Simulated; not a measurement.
# AlGeF (triplet): one geometry, many settings at a displaced geometry (v2)

Aim: run AlGeF (triplet) at one geometry under a spread of methods and options, and see what each costs and gives.

The runs use an electronic-structure code, Gaussian basis; the settings change from run to run.

37 further runs of the same task are left out: 10 for a known fault of the program, 13 that didn't finish, 14 set aside as unsound or not needed. Runs told in other sessions of the task aren't counted.

## Step 1: The system

The geometry is a PBE0/def2-TZVP stationary point (not a proven minimum) with its atoms shifted at random (size 0.100 Å). No spin-orbit coupling is included. The filled d shell of Ge may be among the frozen orbitals whatever the setting's name suggests.

3 atoms, charge 0, spin multiplicity 3.

Atoms are counted from 1 here; the program's logs count them from 0.

Bond lengths: F1–Al2 1.668 Å, Al2–Ge3 2.406 Å. Angles: F1–Al2–Ge3 172.4°.

Geometry (Å):

```xyz
3
charge 0, multiplicity 3
F     0.0844    0.0052   -1.9081
Al   -0.0805    0.0136   -0.2483
Ge   -0.0039   -0.0188    2.1564
```

## Step 2: CASSCF(2,5)/STO-3G

in.yaml reads:

```yaml
crystal:
  periodic: [false, false, false]
  atoms:
    - {symbol: F, position_ang: [0.084376, 0.005225, -1.908102]}
    - {symbol: Al, position_ang: [-0.080498, 0.013599, -0.248309]}
    - {symbol: Ge, position_ang: [-0.003878, -0.018825, 2.156411]}
basis:
  gaussian: {orbitals: STO-3G, point_charges: [{charge: -0.50, position_ang: [4.896, 0.629, -0.679]}]}
magnetization: {spin_polarized: false, initial_magnetization: 2}
correlation: {active_space: {window: {electrons: 2, orbitals: 5}}}
scf: {lower_state_search: full}
output: {forces: true}
```

The run is started by

```
$ dft run in.yaml --threads 1 --pin off --events-out ev --progress --plain --max-ram 2393MiB
```

Standard output:

```text
Functional definition: HF
  name "HF"
  cite "Fock, Z. Phys. 61, 126 (1930) doi:10.1007/BF01340294"
  parent pbe
  exchange = exact_x
  correlation = 0
336 factors; integrals over basis functions are off by at most 8.1e-5 eV
mean field evaluation 1: about -64998.5915 eV, gradient 2.1e1 eV
mean field evaluation 2: about -64998.6089 eV, gradient 2.1e1 eV
mean field evaluation 4: about -65000.7191 eV, gradient 1.4e0 eV
mean field evaluation 8: about -65000.7309 eV, gradient 3.5e-2 eV
mean field evaluation 16: about -64928.7550 eV, gradient 1.7e2 eV
mean field evaluation 32: about -64958.9006 eV, gradient 2.6e1 eV
mean field evaluation 64: about -64998.4004 eV, gradient 1.6e1 eV
mean field evaluation 96: about -65000.2886 eV, gradient 6.7e0 eV
mean field evaluation 128: about -64999.8415 eV, gradient 5.2e0 eV
mean field evaluation 160: about -65000.7309 eV, gradient 1.9e-6 eV
mean field -65000.73094868 eV, -2388.7328032863 hartree, gradient 1.9e-6 eV, S^2 2.000000; 8 other end points of the search recorded, 0 dependent functions left out
reference -65000.73094868 eV, -2388.7328032863 hartree; 28, 26 occupied and 4, 6 virtual orbitals, 336 factors
state -65000.75027805 eV, -2388.7335136275 hartree
the calculation of the forces begins
Total energy: -65000.75027805 eV, -2388.7335136275 hartree
Atom 0 at     0.084376     0.005225    -1.908102 Å, force    -0.325081     0.004191     2.281469 eV/Å
Atom 1 at    -0.080498     0.013599    -0.248309 Å, force     0.509074    -0.000622    -1.443162 eV/Å
Atom 2 at    -0.003878    -0.018825     2.156411 Å, force    -0.127146     0.002260    -0.827364 eV/Å
Dipole moment:    -0.035228     0.022761    -0.668346 e Å
```

Wall time 2.4 s (1 thread of Arm Neoverse N1, shared host).

From the report: 25 determinants; active occupations 1.00, 1.00, 0.00, 0.00, 0.00.

## Step 3: HF (UHF)/cc-pVDZ

in.yaml reads:

```yaml
crystal:
  periodic: [false, false, false]
  atoms:
    - {symbol: F, position_ang: [0.084376, 0.005225, -1.908102]}
    - {symbol: Al, position_ang: [-0.080498, 0.013599, -0.248309]}
    - {symbol: Ge, position_ang: [-0.003878, -0.018825, 2.156411]}
basis:
  gaussian: {orbitals: cc-pVDZ}
magnetization: {spin_polarized: true, initial_magnetization: 2}
hamiltonian: {xc: hf}
output: {forces: true, orbitals: {seedname: orbitals}}
```

Same command.

Standard output:

```text
Functional definition: HF
  name "HF"
  cite "Fock, Z. Phys. 61, 126 (1930) doi:10.1007/BF01340294"
  parent pbe
  exchange = exact_x
  correlation = 0
638 factors; integrals over basis functions are off by at most 7.1e-4 eV
mean field evaluation 1: about -65760.8261 eV, gradient 2.0e1 eV
mean field evaluation 2: about -65760.8306 eV, gradient 2.0e1 eV
mean field evaluation 4: about -65762.6953 eV, gradient 1.7e0 eV
mean field evaluation 8: about -65762.7451 eV, gradient 1.3e-1 eV
mean field evaluation 16: about -65762.4525 eV, gradient 1.8e0 eV
mean field evaluation 32: about -65762.5456 eV, gradient 1.2e0 eV
mean field evaluation 64: about -65762.7460 eV, gradient 2.2e-5 eV
mean field -65762.74604716 eV, -2416.7363416428 hartree, gradient 2.2e-5 eV, S^2 2.017310; 1 other end points of the search recorded, 0 dependent functions left out
the calculation of the forces begins
reference -65762.74604716 eV, -2416.7363416428 hartree; 28, 26 occupied and 31, 33 virtual orbitals, 638 factors
Total energy: -65762.74604716 eV, -2416.7363416428 hartree
Atom 0 at     0.084376     0.005225    -1.908102 Å, force    -0.037504     0.007126    -0.203592 eV/Å
Atom 1 at    -0.080498     0.013599    -0.248309 Å, force     0.064344    -0.007249    -0.204597 eV/Å
Atom 2 at    -0.003878    -0.018825     2.156411 Å, force    -0.026840     0.000124     0.408189 eV/Å
Dipole moment:    -0.063881     0.009860    -0.093340 e Å
```

Wall time 4.3 s (1 thread of Arm Neoverse N1, shared host).

From the report: ⟨S²⟩ of the determinant 2.017 (pure triplet: 2.00).

## Step 4: BCCD(T) on ROHF/def2-SVP

in.yaml reads:

```yaml
crystal:
  periodic: [false, false, false]
  atoms:
    - {symbol: F, position_ang: [0.084376, 0.005225, -1.908102]}
    - {symbol: Al, position_ang: [-0.080498, 0.013599, -0.248309]}
    - {symbol: Ge, position_ang: [-0.003878, -0.018825, 2.156411]}
basis:
  gaussian: {orbitals: def2-SVP}
magnetization: {spin_polarized: false, initial_magnetization: 2}
correlation: {method: bccd_t, electrons: outside_noble_gas}
```

The command is unchanged.

Standard output:

```text
Functional definition: HF
  name "HF"
  cite "Fock, Z. Phys. 61, 126 (1930) doi:10.1007/BF01340294"
  parent pbe
  exchange = exact_x
  correlation = 0
599 factors; integrals over basis functions are off by at most 6.8e-4 eV
mean field evaluation 1: about -65749.8872 eV, gradient 2.9e1 eV
mean field evaluation 2: about -65749.9562 eV, gradient 2.9e1 eV
mean field evaluation 4: about -65751.8114 eV, gradient 1.5e0 eV
mean field evaluation 8: about -65751.8427 eV, gradient 1.7e-1 eV
mean field evaluation 16: about -65749.8869 eV, gradient 2.9e1 eV
mean field evaluation 32: about -65749.5807 eV, gradient 1.2e0 eV
mean field evaluation 64: about -65750.1069 eV, gradient 2.8e0 eV
mean field evaluation 96: about -65749.2053 eV, gradient 8.5e-1 eV
mean field -65751.84366306 eV, -2416.3356864172 hartree, gradient 5.3e-6 eV, S^2 2.000000; 2 other end points of the search recorded, 0 dependent functions left out
mean field evaluation 128: about -65751.9109 eV, gradient 6.1e-1 eV
determinant -65751.84366306 eV, -2416.3356864172 hartree, with singles and doubles -65760.46751598 eV, -2416.6526071666 hartree
determinant -65749.63513622 eV, -2416.2545245529 hartree, with singles and doubles -65758.21774884 eV, -2416.5699297490 hartree
determinant -65749.51865107 eV, -2416.2502438024 hartree, with singles and doubles -65758.21384340 eV, -2416.5697862268 hartree
20 core orbitals not correlated: weight in the atoms' cores, before any rotation towards them, 1.000 or more for the frozen orbitals, at most 0.000 for the correlated occupied ones
reference -65751.84366306 eV, -2416.3356864172 hartree; 8, 6 occupied and 36, 38 virtual orbitals, 599 factors
second order -8.00595742 eV of doubles, -0.05182821 eV of singles
cycle   1  -8.60025801 eV  change    2.4e-2 eV  update   1.2e-2
cycle   2  -8.59843930 eV  change    1.8e-3 eV  update   3.1e-3
cycle   3  -8.59907720 eV  change   -6.4e-4 eV  update   1.1e-3
cycle   4  -8.59803151 eV  change    1.0e-3 eV  update   3.5e-4
cycle   5  -8.59804952 eV  change   -1.8e-5 eV  update   2.0e-4
cycle   6  -8.59812888 eV  change   -7.9e-5 eV  update   1.1e-4
cycle   7  -8.59811918 eV  change    9.7e-6 eV  update   6.2e-5
cycle   8  -8.59810725 eV  change    1.2e-5 eV  update   2.5e-5
cycle   9  -8.59810479 eV  change    2.5e-6 eV  update   9.0e-6
perturbative correction -0.25250664 eV, -0.0092794478 hartree
Total energy: -65760.69427449 eV, -2416.6609403880 hartree
```

Run time: 11 s. Hardware: 1 thread of Arm Neoverse N1, shared host.

From the report: correlation -8.8506 eV; largest double amplitude 0.07.

## Step 5: BCCD on UHF/cc-pVDZ

in.yaml reads:

```yaml
crystal:
  periodic: [false, false, false]
  atoms:
    - {symbol: F, position_ang: [0.084376, 0.005225, -1.908102]}
    - {symbol: Al, position_ang: [-0.080498, 0.013599, -0.248309]}
    - {symbol: Ge, position_ang: [-0.003878, -0.018825, 2.156411]}
basis:
  gaussian: {orbitals: cc-pVDZ}
magnetization: {spin_polarized: true, initial_magnetization: 2}
correlation: {method: bccd, electrons: outside_noble_gas}
```

Same command.

Standard output:

```text
Functional definition: HF
  name "HF"
  cite "Fock, Z. Phys. 61, 126 (1930) doi:10.1007/BF01340294"
  parent pbe
  exchange = exact_x
  correlation = 0
638 factors; integrals over basis functions are off by at most 7.1e-4 eV
mean field evaluation 1: about -65760.8261 eV, gradient 2.0e1 eV
mean field evaluation 2: about -65760.8306 eV, gradient 2.0e1 eV
mean field evaluation 4: about -65762.6953 eV, gradient 1.7e0 eV
mean field evaluation 8: about -65762.7451 eV, gradient 1.3e-1 eV
mean field evaluation 16: about -65762.7305 eV, gradient 6.7e-1 eV
mean field evaluation 32: about -65760.5060 eV, gradient 3.5e-1 eV
mean field evaluation 64: about -65760.5940 eV, gradient 2.5e-4 eV
mean field evaluation 96: about -65760.0861 eV, gradient 9.3e-2 eV
mean field -65762.74604716 eV, -2416.7363416428 hartree, gradient 6.3e-6 eV, S^2 2.017310; 5 other end points of the search recorded, 0 dependent functions left out
determinant -65762.74604716 eV, -2416.7363416428 hartree, with singles and doubles -65771.29535480 eV, -2417.0505229038 hartree
determinant -65760.59400804 eV, -2416.6572556640 hartree, with singles and doubles -65768.83839897 eV, -2416.9602314424 hartree
determinant -65760.51562326 eV, -2416.6543750765 hartree, with singles and doubles -65768.97140246 eV, -2416.9651192303 hartree
determinant -65760.09306812 eV, -2416.6388464613 hartree, with singles and doubles -65768.73619917 eV, -2416.9564756690 hartree
20 core orbitals not correlated: weight in the atoms' cores, before any rotation towards them, 1.000 or more for the frozen orbitals, at most 0.000 for the correlated occupied ones
reference -65762.74604716 eV, -2416.7363416428 hartree; 8, 6 occupied and 31, 33 virtual orbitals, 638 factors
second order -7.95819012 eV of doubles, -0.00000000 eV of singles
cycle   1  -8.52266469 eV  change    2.7e-2 eV  update   1.3e-2
cycle   2  -8.52253695 eV  change    1.3e-4 eV  update   4.1e-3
cycle   3  -8.52328680 eV  change   -7.5e-4 eV  update   2.3e-3
cycle   4  -8.52153997 eV  change    1.7e-3 eV  update   1.3e-3
cycle   5  -8.52233130 eV  change   -7.9e-4 eV  update   7.2e-4
cycle   6  -8.52254001 eV  change   -2.1e-4 eV  update   3.1e-4
cycle   7  -8.52248065 eV  change    5.9e-5 eV  update   1.4e-4
cycle   8  -8.52246383 eV  change    1.7e-5 eV  update   6.7e-5
cycle   9  -8.52246495 eV  change   -1.1e-6 eV  update   3.3e-5
cycle  10  -8.52246146 eV  change    3.5e-6 eV  update   1.6e-5
Total energy: -65771.26850862 eV, -2417.0495363248 hartree
```

Wall time 12 s (1 thread of Arm Neoverse N1, shared host).

From the report: ⟨S²⟩ of the determinant 2.017 (pure triplet: 2.00); correlation -8.5225 eV; largest double amplitude 0.07.

## Step 6: HF (UHF)/6-31G*

Edit in.yaml of step 5 so:

```diff
@@ -7,4 +7,5 @@
 basis:
-  gaussian: {orbitals: cc-pVDZ}
+  gaussian: {orbitals: "6-31G*", point_charges: [{charge: -0.50, position_ang: [3.985, 0.377, 0.039]}]}
 magnetization: {spin_polarized: true, initial_magnetization: 2}
-correlation: {method: bccd, electrons: outside_noble_gas}
+hamiltonian: {xc: hf}
+output: {forces: true, orbitals: {seedname: orbitals}}
```

Launched as before.

Standard output:

```text
Functional definition: HF
  name "HF"
  cite "Fock, Z. Phys. 61, 126 (1930) doi:10.1007/BF01340294"
  parent pbe
  exchange = exact_x
  correlation = 0
600 factors; integrals over basis functions are off by at most 7.4e-4 eV
mean field evaluation 1: about -65753.5820 eV, gradient 2.0e1 eV
mean field evaluation 2: about -65753.6147 eV, gradient 2.0e1 eV
mean field evaluation 4: about -65755.4545 eV, gradient 1.8e0 eV
mean field evaluation 8: about -65755.5026 eV, gradient 3.4e-1 eV
mean field evaluation 16: about -65748.5576 eV, gradient 1.4e1 eV
mean field evaluation 32: about -65750.1680 eV, gradient 6.4e0 eV
mean field evaluation 64: about -65739.5029 eV, gradient 1.8e1 eV
mean field -65755.50603616 eV, -2416.4702761459 hartree, gradient 5.5e-5 eV, S^2 2.018671; 0 other end points of the search recorded, 0 dependent functions left out
the calculation of the forces begins
reference -65755.50603616 eV, -2416.4702761459 hartree; 28, 26 occupied and 41, 43 virtual orbitals, 600 factors
Total energy: -65755.50603616 eV, -2416.4702761459 hartree
Atom 0 at     0.084376     0.005225    -1.908102 Å, force    -0.213098     0.001737     0.986505 eV/Å
Atom 1 at    -0.080498     0.013599    -0.248309 Å, force     0.435552     0.020489    -1.473015 eV/Å
Atom 2 at    -0.003878    -0.018825     2.156411 Å, force    -0.107224    -0.013403     0.520900 eV/Å
Dipole moment:     0.119358     0.028257    -0.293613 e Å
```

Run time: 4.7 s. Hardware: 1 thread of Arm Neoverse N1, shared host.

From the report: ⟨S²⟩ of the determinant 2.019 (pure triplet: 2.00).

(Continued in part 2 of 2.)
